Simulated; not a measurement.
# NdSi: from a guess to a relaxed structure, part 2 of 2

Aim: relax a trial structure of NdSi and see where it ends.

DFT PBE, scalar-relativistic, plane waves, PAW; 4f electrons in the core of a trivalent norm-conserving potential.

### Step 4. Full relaxation

The end of the coarse run is made exact in the group found at a tolerance of 0.06 Å and reduced to its primitive cell.

The input, input.yaml:

```yaml
crystal:
  lattice:
    - [3.6491525585, 0.0, 0.0]
    - [0.0, 3.6491525585, 0.0]
    - [0.0, 0.0, 3.6491525585]
  atoms:
    - { symbol: Nd, position: [0.0, 0.0, 0.0] }
    - { symbol: Si, position: [0.5, 0.5, 0.5] }
basis:
  ecutwfc: 660
kpoints:
  mp_grid: { grid: [16, 16, 16] }
hamiltonian:
  xc: pbe
  pseudopotentials:
    kind: paw
    paw: { Nd: "pseudopotentials/pbe/nc/lanthanide_3plus/Nd.nc.paw" }
scf:
  occupations: { method: gaussian, width: 0.1 }
output:
  forces: true
  stress: true
  eigenvalues: true
relax:
  adjacent_minimum: "off"
  f_tol: 0.01
  max_steps: 80
  cell: { stress_tol: 0.05 }
```

Command:

```sh
$ dft run input.yaml --threads 1 --pin off --max-ram 2560MiB --backend cpu --events-out ev --progress --plain --runs-dir out
```

What it wrote, cut to the lines that bear on the results:

```text
Warning: RAYON_NUM_THREADS=1 ignored (pool sized by the plan → 1); use --threads N
Nd: read from a norm-conserving record beside PAW files; such a site has no one-centre terms, and under a hybrid no exact exchange with its core (scaled_semilocal), whatever hamiltonian.pseudopotentials.frozen_core_exchange says
[...]
Pseudopotentials: kind: paw
Pseudopotential: Nd, nc, valence charge 11, recommended cutoff 653.07327 eV (normal), <dir>
Pseudopotential: Si, paw, valence charge 4, recommended cutoff 420 eV (normal), Si.paw
Functional definition: PBE
[...]
Crystal: 2 atoms, lattice volume = 48.593 Å³
Basis set: ecut = 660 eV, 1863 PW (Γ), exchange–correlation on 64×64×64 points (8 copies of the dense FFT grid, shifted against one another)
Bands: 12, of which v1, the nominal top of the filled ones, is band 8 counted from 1 (7 counted from 0)
Symmetry: 48 space group operations
[...]
  atom   2  Si    -0.00000000    -0.00000000     0.00000000
[...]
--- Stress (GPa, compression-positive) ---
       -0.000435       0.000000       0.000000
        0.000000      -0.000435      -0.000000
        0.000000      -0.000000      -0.000435
  P = ⅓ Tr σ = -0.0004 GPa (-0.004 kbar)
--- Band table (eV; the first three rows and the last of 165) ---
  k-point 0: bands = ["-27.2827", "-8.1545", "-8.1545", "-8.1545", "1.8193", "9.6329", "9.6329", "12.2997", "12.2997", "12.2997", "14.6516", "14.6516"]
[...]
--- Relaxed structure (3 steps of the walk, 3 accepted, 1 SCFs on fresh bases) ---
  F+E_penalty+E_count = -1676.50729334 eV   max|allowed force component| = 1.233e-31 eV/Å   (the final SCF, on the basis selected at the relaxed cell)
  cell:  # Å, volume = 48.7212 Å³
    - [3.6523529495627347, 1.4444474582904269e-34, -6.419766481290786e-35]
    - [1.4444474582904269e-34, 3.6523529495627347, 0.0]
    - [-6.419766481290786e-35, 0.0, 3.6523529495627347]
  atoms:
    - { symbol: Nd, position: [1.0308097187779144e-37, 3.1250532592369742e-49, -1.2500213036947898e-49] }
    - { symbol: Si, position: [0.5, 0.5, 0.5] }
```

It took 89 s on 1 thread of Intel Xeon at 2.50GHz (Skylake/Cascade Lake), shared host; peak memory 0.48 GiB.

The steps of the relaxation:

```csv
step,energy from step 1 (eV/cell),largest force component (eV/Å),pressure (GPa),volume (Å³)
1,0.0000,0.0000,0.18,48.59
2,0.0000,0.0000,-0.09,48.79
3,-0.0001,0.0000,0.00,48.72
4,-0.0001,0.0000,0.00,48.72
```

Step 1 is the start. Step 4 repeats the geometry before it on a plane-wave basis chosen anew for that cell, so its energy need not be comparable with the rows above.

|  | before | after | change |
| --- | --- | --- | --- |
| a (Å) | 3.649 | 3.652 | +0.1 % |
| b (Å) | 3.649 | 3.652 | +0.1 % |
| c (Å) | 3.649 | 3.652 | +0.1 % |
| volume (Å³/atom) | 24.30 | 24.36 | +0.3 % |
| shortest distance (Å) | 3.160 | 3.163 | +0.1 % |
| space group (0.01 Å) | Pm-3m | Pm-3m | same |

Forces and stress were held to the start's 48 operations: a distortion of lower symmetry was not tested.

### Step 5. Changed: ecutwfc 800 eV

The input, input.yaml:

```yaml
crystal:
  lattice:
    - [3.6523529496, 0.0, 0.0]
    - [0.0, 3.6523529496, 0.0]
    - [0.0, 0.0, 3.6523529496]
  atoms:
    - { symbol: Nd, position: [0.0, 0.0, 0.0] }
    - { symbol: Si, position: [0.5, 0.5, 0.5] }
basis:
  ecutwfc: "800 eV"
kpoints:
  mp_grid: { grid: [16, 16, 16] }
hamiltonian:
  xc: pbe
  pseudopotentials:
    kind: paw
    paw: { Nd: "pseudopotentials/pbe/nc/lanthanide_3plus/Nd.nc.paw" }
scf:
  occupations: { method: gaussian, width: 0.1 }
output:
  forces: true
  eigenvalues: true
  stress: true
```

Command:

```sh
$ dft run input.yaml --threads 1 --pin off --max-ram 2560MiB --backend cpu --events-out ev --progress --plain --runs-dir out
```

What it wrote, cut to the lines that bear on the results:

```text
Warning: RAYON_NUM_THREADS=1 ignored (pool sized by the plan → 1); use --threads N
Nd: read from a norm-conserving record beside PAW files; such a site has no one-centre terms, and under a hybrid no exact exchange with its core (scaled_semilocal), whatever hamiltonian.pseudopotentials.frozen_core_exchange says
[...]
Pseudopotentials: kind: paw
Pseudopotential: Nd, nc, valence charge 11, recommended cutoff 653.07327 eV (normal), <dir>
Pseudopotential: Si, paw, valence charge 4, recommended cutoff 420 eV (normal), Si.paw
Functional definition: PBE
[...]
Crystal: 2 atoms, lattice volume = 48.721 Å³
Basis set: ecut = 800 eV, 2517 PW (Γ), exchange–correlation on 72×72×72 points (8 copies of the dense FFT grid, shifted against one another)
Bands: 12, of which v1, the nominal top of the filled ones, is band 8 counted from 1 (7 counted from 0)
Symmetry: 48 space group operations
[...]
SCF iter   1: F=—  HF=-1676.518502 eV  |F-HF|=—  |Δ(HF+E_count)|=         —  Δρ=1.29e-2  dr2=7.29e-2  ethr=3.10e-3  ⟨swp⟩=5.0  Hψ=11477  notcnv=0
[...]
SCF iter   7: F=-1676.507804 eV  HF=-1676.507804 eV  |F-HF|=1.74e-9  |Δ(HF+E_count)|=   4.39e-8  Δρ=2.59e-6  dr2=1.82e-9  ethr=4.90e-10  ⟨swp⟩=3.0  Hψ=7077  notcnv=0
[...]
SCF converged after 7 iterations
Free energy (F): -1676.507804 eV
[...]
E sigma→0 (E₀):  -1676.501003 eV
Entropy (-TS):   -0.013602 eV (-6.801 meV/atom)
Fermi energy:    10.789339 eV
[...]
--- Forces (eV/Å), atoms counted from 1 ---
  atom   1  Nd    -0.00000000     0.00000000    -0.00000000
  atom   2  Si     0.00000000     0.00000000    -0.00000000
[...]
--- Stress (GPa, compression-positive) ---
       -0.000458       0.000000       0.000000
        0.000000      -0.000458       0.000000
        0.000000       0.000000      -0.000458
  P = ⅓ Tr σ = -0.0005 GPa (-0.005 kbar)
--- Band table (eV; the first three rows and the last of 165) ---
  k-point 0: bands = ["-27.2828", "-8.1546", "-8.1546", "-8.1546", "1.8193", "9.6329", "9.6329", "12.2997", "12.2997", "12.2997", "14.6517", "14.6517"]
[...]
```

Run time: 28 s. Hardware: 1 thread of Intel Xeon at 2.50GHz (Skylake/Cascade Lake), shared host; peak memory 0.51 GiB.

```csv
run,ending,energy change,pressure (GPa),gap (eV),force (eV/Å),cycles,time
step 4,converged,0,0.0,0.00,0.00,-,89 s
variant,converged,-0.3 meV/atom,0.0,0.00,0.00,7,28 s
```

Changing the cutoff hardly moves the energy: -0.3 meV/atom.

### Step 6. Outcome

This closing draws on all 2 parts. Changes of volume or cell count from the first structure of part 1.

| quantity | value |
| --- | --- |
| symmetry at the end (tolerance 0.05 Å) | space group Pm-3m (No. 221) |
| conventional cell | a = 3.652 Å, b = 3.652 Å, c = 3.652 Å, α = 90.00°, β = 90.00°, γ = 90.00° |
| volume | 24.36 Å³/atom |
| energy over the elements | -0.35 eV/atom |
| gap on the mesh | none (metal) |

**Reading.** The space group Pm-3m (No. 221) is kept, and the volume per atom grows by 8.8 % from the first guess. It lies below the elements, which doesn't yet make it stable: competing phases were not computed in this session. No finished test with a distortion of lower symmetry is shown, so the end may be a saddle point. The runs treat Nd without spin-orbit coupling. The lanthanide's 4f electrons sit in the core of its potential, so it is trivalent by construction and shows no f bands or moments.

